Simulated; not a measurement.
# BFGaGeH5: a spread of methods and bases

Aim: run BFGaGeH5 under a spread of inputs, and see what each costs and gives.

The runs use an electronic-structure code, Gaussian basis; the settings change from run to run.

**1. The relaxed structure**

The structure was relaxed beforehand with PBE0-D4 in a triple-zeta def2 set.

SMILES `[BH2][GeH]([F])[GaH2]`, 9 atoms, charge 0, spin multiplicity 1.

Atoms are counted from 1 here; the program's logs count them from 0.

Bond lengths: B1–Ge2 2.037 Å, B1–H5 1.195 Å, B1–H6 1.193 Å, Ge2–F3 1.762 Å, Ge2–Ga4 2.464 Å, Ge2–H7 1.548 Å, Ga4–H8 1.571 Å, Ga4–H9 1.567 Å. Angles: Ge2–B1–H5 118.6°, Ge2–B1–H6 121.7°, H5–B1–H6 119.6°, B1–Ge2–F3 110.4°, B1–Ge2–Ga4 113.9°, B1–Ge2–H7 112.0°, F3–Ge2–Ga4 107.1°, F3–Ge2–H7 104.1°, Ga4–Ge2–H7 108.8°, Ge2–Ga4–H8 118.8°, Ge2–Ga4–H9 120.1°, H8–Ga4–H9 121.1°.

**2. PBE-QIDH/def2-mTZVP**

Set apart from the defaults: charge -1, multiplicity 2, atoms shaken by 0.15 Å, density fitting with def2-universal-jkfit.

in.yaml reads:

```yaml
crystal:
  periodic: [false, false, false]
  atoms:
    - {symbol: B, position_ang: [-0.893789, 1.830657, 0.177587]}
    - {symbol: Ge, position_ang: [0.789643, 0.552424, 0.081863]}
    - {symbol: F, position_ang: [2.021607, 0.520550, 1.267062]}
    - {symbol: Ga, position_ang: [0.160783, -1.848799, -0.124261]}
    - {symbol: H, position_ang: [-1.692623, 1.794350, -0.437421]}
    - {symbol: H, position_ang: [-1.012919, 2.120700, 1.545580]}
    - {symbol: H, position_ang: [1.191519, 1.076350, -1.454886]}
    - {symbol: H, position_ang: [-0.761084, -2.059221, -1.596340]}
    - {symbol: H, position_ang: [0.837707, -3.066809, 0.321935]}
basis:
  gaussian: {orbitals: def2-mTZVP, fitting: {mean_field: def2-universal-jkfit}}
total_charge: -1
magnetization: {spin_polarized: true, initial_magnetization: 1}
hamiltonian: {xc: {name: PBE-QIDH}}
```

Run with:

```bash
$ dft run in.yaml --threads 4 --pin off --events-out ev --progress --plain --max-ram 10444MiB
```

The log of the run:

```text
Functional definition: PBE-QIDH
  name "PBE-QIDH"
  cite "Brémond, Sancho-García, Pérez-Jiménez & Adamo, J. Chem. Phys. 141, 031101 (2014) doi:10.1063/1.4890314"
  cite "Perdew, Burke & Ernzerhof, Phys. Rev. Lett. 77, 3865 (1996) doi:10.1103/PhysRevLett.77.3865"
  parameter a = 3^(-1/3)
  parameter c = 1/3
  exchange = (1 - a)*pbe_x + a*exact_x
  correlation = (1 - c)*pbe_c + c*(mp2_os + mp2_ss)
774 factors; integrals over basis functions are off by at most 1.6e0 eV
mean field evaluation 1: about -112322.2908 eV, gradient 2.2e1 eV
mean field evaluation 2: about -112322.2904 eV, gradient 2.2e1 eV
mean field evaluation 4: about -112325.4554 eV, gradient 2.5e0 eV
mean field evaluation 8: about -112325.5214 eV, gradient 1.1e-1 eV
mean field evaluation 16: about -112325.5227 eV, gradient 5.9e-3 eV
mean field evaluation 32: about -112324.8026 eV, gradient 5.7e0 eV
mean field -112325.52271229 eV, -4127.8868227028 hartree, gradient 8.8e-6 eV, S^2 0.764924; 3 other end points of the search recorded, 0 dependent functions left out
20 core orbitals not correlated: weight in the atoms' cores, before any rotation towards them, 1.000 or more for the frozen orbitals, at most 0.000 for the correlated occupied ones
reference -112325.52272817 eV, -4127.8868232862 hartree; 22, 21 occupied and 83, 84 virtual orbitals, 774 factors
second order -20.95155168 eV of doubles, -0.00000000 eV of singles
Total energy: -112332.50657872 eV, -4128.1434750604 hartree
```

Wall time 2.8 s (4 threads of AMD EPYC 9R05, shared host); peak memory 0.44 GiB.

⟨S²⟩ 0.765.

**3. BHLYP/def2-TZVPP**

Options: density fitting with def2-universal-jkfit, a grid of angular degree 11.

in.yaml reads:

```yaml
crystal:
  periodic: [false, false, false]
  atoms:
    - {symbol: B, position_ang: [-0.950806, 1.596302, 0.426657]}
    - {symbol: Ge, position_ang: [0.653540, 0.434463, -0.046546]}
    - {symbol: F, position_ang: [1.856125, 0.496152, 1.239781]}
    - {symbol: Ga, position_ang: [0.097214, -1.938924, -0.403740]}
    - {symbol: H, position_ang: [-1.795725, 1.768868, -0.400804]}
    - {symbol: H, position_ang: [-1.101891, 2.039262, 1.523647]}
    - {symbol: H, position_ang: [1.406850, 0.963357, -1.290988]}
    - {symbol: H, position_ang: [-0.841887, -2.324734, -1.602587]}
    - {symbol: H, position_ang: [0.676590, -3.034746, 0.554590]}
basis:
  gaussian: {orbitals: def2-TZVPP, fitting: {mean_field: def2-universal-jkfit}, final_grid: {core_spheres: 5, valence_spheres: 4, degree: 11}}
hamiltonian: {xc: {name: BHLYP}}
output: {forces: true}
```

The command is unchanged.

The log of the run (excerpt; [...] marks lines left out):

```text
Functional definition: BHLYP
  name "BHLYP"
  cite "Becke, J. Chem. Phys. 98, 1372 (1993) doi:10.1063/1.464304"
  cite "Becke, Phys. Rev. A 38, 3098 (1988) doi:10.1103/PhysRevA.38.3098"
  cite "Lee, Yang & Parr, Phys. Rev. B 37, 785 (1988) doi:10.1103/PhysRevB.37.785"
[...]
774 factors; integrals over basis functions are off by at most 1.6e0 eV
[...]
mean field -112369.52488322 eV, -4129.5038726588 hartree, gradient 2.6e-5 eV, S^2 0.000000; 0 other end points of the search recorded, 0 dependent functions left out
[...]
reference -112369.52515449 eV, -4129.5038826277 hartree; 41, 41 occupied and 187, 187 virtual orbitals, 774 factors
Total energy: -112369.52515449 eV, -4129.5038826277 hartree
Atom 0 at    -0.950806     1.596302     0.426657 Å, force    -0.270471     0.224113     0.089048 eV/Å
Atom 1 at     0.653540     0.434463    -0.046546 Å, force     0.264537     0.048662    -0.077655 eV/Å
Atom 2 at     1.856125     0.496152     1.239781 Å, force    -0.108670    -0.001951    -0.122570 eV/Å
Atom 3 at     0.097214    -1.938924    -0.403740 Å, force    -0.017714    -0.200086     0.017445 eV/Å
Atom 4 at    -1.795725     1.768868    -0.400804 Å, force     0.193970    -0.025465     0.224820 eV/Å
Atom 5 at    -1.101891     2.039262     1.523647 Å, force     0.007569    -0.103832    -0.290755 eV/Å
Atom 6 at     1.406850     0.963357    -1.290988 Å, force    -0.078363    -0.008792     0.160300 eV/Å
Atom 7 at    -0.841887    -2.324734    -1.602587 Å, force     0.062734     0.016804     0.086348 eV/Å
Atom 8 at     0.676590    -3.034746     0.554590 Å, force    -0.053592     0.050546    -0.086980 eV/Å
Dipole moment:    -0.393074    -0.064010    -0.305849 e Å
```

Wall time 0.85 s (4 threads of AMD EPYC 9R05, shared host); peak memory 0.5 GiB.

Largest force 0.362 eV/Å, dipole 2.41 D.

**4. B3LYP/def2-SVPD**

Set apart from the defaults: charge -1, multiplicity 2, D4 dispersion, high accuracy.

in.yaml, as its differences from that of step 3:

```diff
@@ -13,4 +13,6 @@
 basis:
-  gaussian: {orbitals: def2-TZVPP, fitting: {mean_field: def2-universal-jkfit}, final_grid: {core_spheres: 5, valence_spheres: 4, degree: 11}}
-hamiltonian: {xc: {name: BHLYP}}
-output: {forces: true}
+  gaussian: {orbitals: def2-SVPD}
+total_charge: -1
+magnetization: {spin_polarized: true, initial_magnetization: 1}
+hamiltonian: {xc: {name: B3LYP}, dispersion: d4}
+accuracy: high
```

Launched as before.

The log of the run (excerpt; [...] marks lines left out):

```text
Functional definition: B3LYP
  name "B3LYP"
  cite "Stephens, Devlin, Chabalowski & Frisch, J. Phys. Chem. 98, 11623 (1994) doi:10.1021/j100096a001"
  cite "Becke, Phys. Rev. A 38, 3098 (1988) doi:10.1103/PhysRevA.38.3098"
  cite "Lee, Yang & Parr, Phys. Rev. B 37, 785 (1988) doi:10.1103/PhysRevB.37.785"
  cite "Vosko, Wilk & Nusair, Can. J. Phys. 58, 1200 (1980) doi:10.1139/p80-159"
[...]
3160 factors; integrals over basis functions are off by at most 6.3e-9 eV
[...]
mean field -112358.50258665 eV, -4129.0988107310 hartree, gradient 2.5e-8 eV, S^2 0.758459; 3 other end points of the search recorded, 0 dependent functions left out
reference -112358.50263520 eV, -4129.0988125151 hartree; 42, 41 occupied and 117, 118 virtual orbitals, 3160 factors
Total energy: -112358.84717454 eV, -4129.1114741023 hartree
```

It took 5.5 s on 4 threads of AMD EPYC 9R05, shared host; peak memory 1.3 GiB.

⟨S²⟩ 0.758.

**5. PBE0-DH/def2-SVPD**

This run has atoms shaken by 0.15 Å, high accuracy.

in.yaml reads:

```yaml
crystal:
  periodic: [false, false, false]
  atoms:
    - {symbol: B, position_ang: [-0.958406, 1.339338, 0.245041]}
    - {symbol: Ge, position_ang: [0.565080, 0.398887, 0.080461]}
    - {symbol: F, position_ang: [1.914375, 0.496817, 1.188803]}
    - {symbol: Ga, position_ang: [-0.149593, -1.973441, -0.438743]}
    - {symbol: H, position_ang: [-1.647567, 1.847447, -0.244409]}
    - {symbol: H, position_ang: [-1.194891, 1.704991, 1.534435]}
    - {symbol: H, position_ang: [1.545764, 0.798122, -1.389054]}
    - {symbol: H, position_ang: [-0.906107, -2.141905, -1.675570]}
    - {symbol: H, position_ang: [0.888104, -2.927371, 0.467221]}
basis:
  gaussian: {orbitals: def2-SVPD}
hamiltonian: {xc: {name: PBE0-DH}}
accuracy: high
```

Launched as before.

The log of the run (excerpt; [...] marks lines left out):

```text
Functional definition: PBE0-DH
  name "PBE0-DH"
  cite "Brémond & Adamo, J. Chem. Phys. 135, 024106 (2011) doi:10.1063/1.3604569"
  cite "Perdew, Burke & Ernzerhof, Phys. Rev. Lett. 77, 3865 (1996) doi:10.1103/PhysRevLett.77.3865"
[...]
3147 factors; integrals over basis functions are off by at most 5.3e-9 eV
[...]
mean field -112324.60826317 eV, -4127.8532173175 hartree, gradient 7.5e-8 eV, S^2 0.000000; 0 other end points of the search recorded, 0 dependent functions left out
20 core orbitals not correlated: weight in the atoms' cores, before any rotation towards them, 1.000 or more for the frozen orbitals, at most 0.000 for the correlated occupied ones
reference -112324.60826628 eV, -4127.8532174317 hartree; 21, 21 occupied and 118, 118 virtual orbitals, 3147 factors
second order -25.15596264 eV of doubles, -0.00000000 eV of singles
Total energy: -112327.75276161 eV, -4127.9687755037 hartree
```

Run time: 3.9 s. Hardware: 4 threads of AMD EPYC 9R05, shared host; peak memory 0.92 GiB.

**6. B97/def2-mTZVPP**

Options: atoms shaken by 0.15 Å, density fitting with cc-pVTZ-jkfit.

in.yaml reads:

```yaml
crystal:
  periodic: [false, false, false]
  atoms:
    - {symbol: B, position_ang: [-1.029740, 1.766954, 0.301093]}
    - {symbol: Ge, position_ang: [0.785665, 0.494663, -0.013292]}
    - {symbol: F, position_ang: [1.885424, 0.345705, 1.245348]}
    - {symbol: Ga, position_ang: [0.277223, -2.013607, -0.335834]}
    - {symbol: H, position_ang: [-1.738139, 1.624198, -0.162650]}
    - {symbol: H, position_ang: [-1.364026, 2.206501, 1.694383]}
    - {symbol: H, position_ang: [1.333142, 0.836438, -1.309341]}
    - {symbol: H, position_ang: [-0.876884, -2.062293, -1.708941]}
    - {symbol: H, position_ang: [0.487621, -2.879563, 0.592993]}
basis:
  gaussian: {orbitals: def2-mTZVPP, fitting: {mean_field: cc-pVTZ-jkfit}}
hamiltonian: {xc: {name: B97}}
output: {forces: true}
```

The command is unchanged.

The log of the run (excerpt; [...] marks lines left out):

```text
Functional definition: B97
  name "B97"
  cite "Becke, J. Chem. Phys. 107, 8554 (1997) doi:10.1063/1.475007"
[...]
      + integral(e_c_pw_opposite_spin*poly(b97_u_opposite, cos0, cos1, cos2))
722 factors; integrals over basis functions are off by at most 2.7e-1 eV
[...]
mean field -112360.29071122 eV, -4129.1645230970 hartree, gradient 6.9e-5 eV, S^2 0.000000; 0 other end points of the search recorded, 0 dependent functions left out
[...]
reference -112360.29074486 eV, -4129.1645243333 hartree; 41, 41 occupied and 99, 99 virtual orbitals, 722 factors
Total energy: -112360.29074486 eV, -4129.1645243333 hartree
Atom 0 at    -1.029740     1.766954     0.301093 Å, force    16.817151     2.129425    15.080719 eV/Å
Atom 1 at     0.785665     0.494663    -0.013292 Å, force    -4.520480    -0.420661    -0.779328 eV/Å
Atom 2 at     1.885424     0.345705     1.245348 Å, force     2.239562     0.420273     2.193408 eV/Å
Atom 3 at     0.277223    -2.013607    -0.335834 Å, force    -3.220314     6.028112    -6.241384 eV/Å
Atom 4 at    -1.738139     1.624198    -0.162650 Å, force   -16.544339    -2.785476   -11.713203 eV/Å
Atom 5 at    -1.364026     2.206501     1.694383 Å, force     1.058464    -0.624099    -3.244254 eV/Å
Atom 6 at     1.333142     0.836438    -1.309341 Å, force     1.372564     0.786494    -1.608391 eV/Å
Atom 7 at    -0.876884    -2.062293    -1.708941 Å, force     1.377150    -0.320360     1.327905 eV/Å
Atom 8 at     0.487621    -2.879563     0.592993 Å, force     1.420243    -5.213708     4.984527 eV/Å
Dipole moment:    -0.042123    -0.200736    -0.298743 e Å
```

Run time: 1 s. Hardware: 4 threads of AMD EPYC 9R05, shared host; peak memory 0.43 GiB.

Largest force 22.689 eV/Å, dipole 1.74 D.

[end of part 1 of 2]
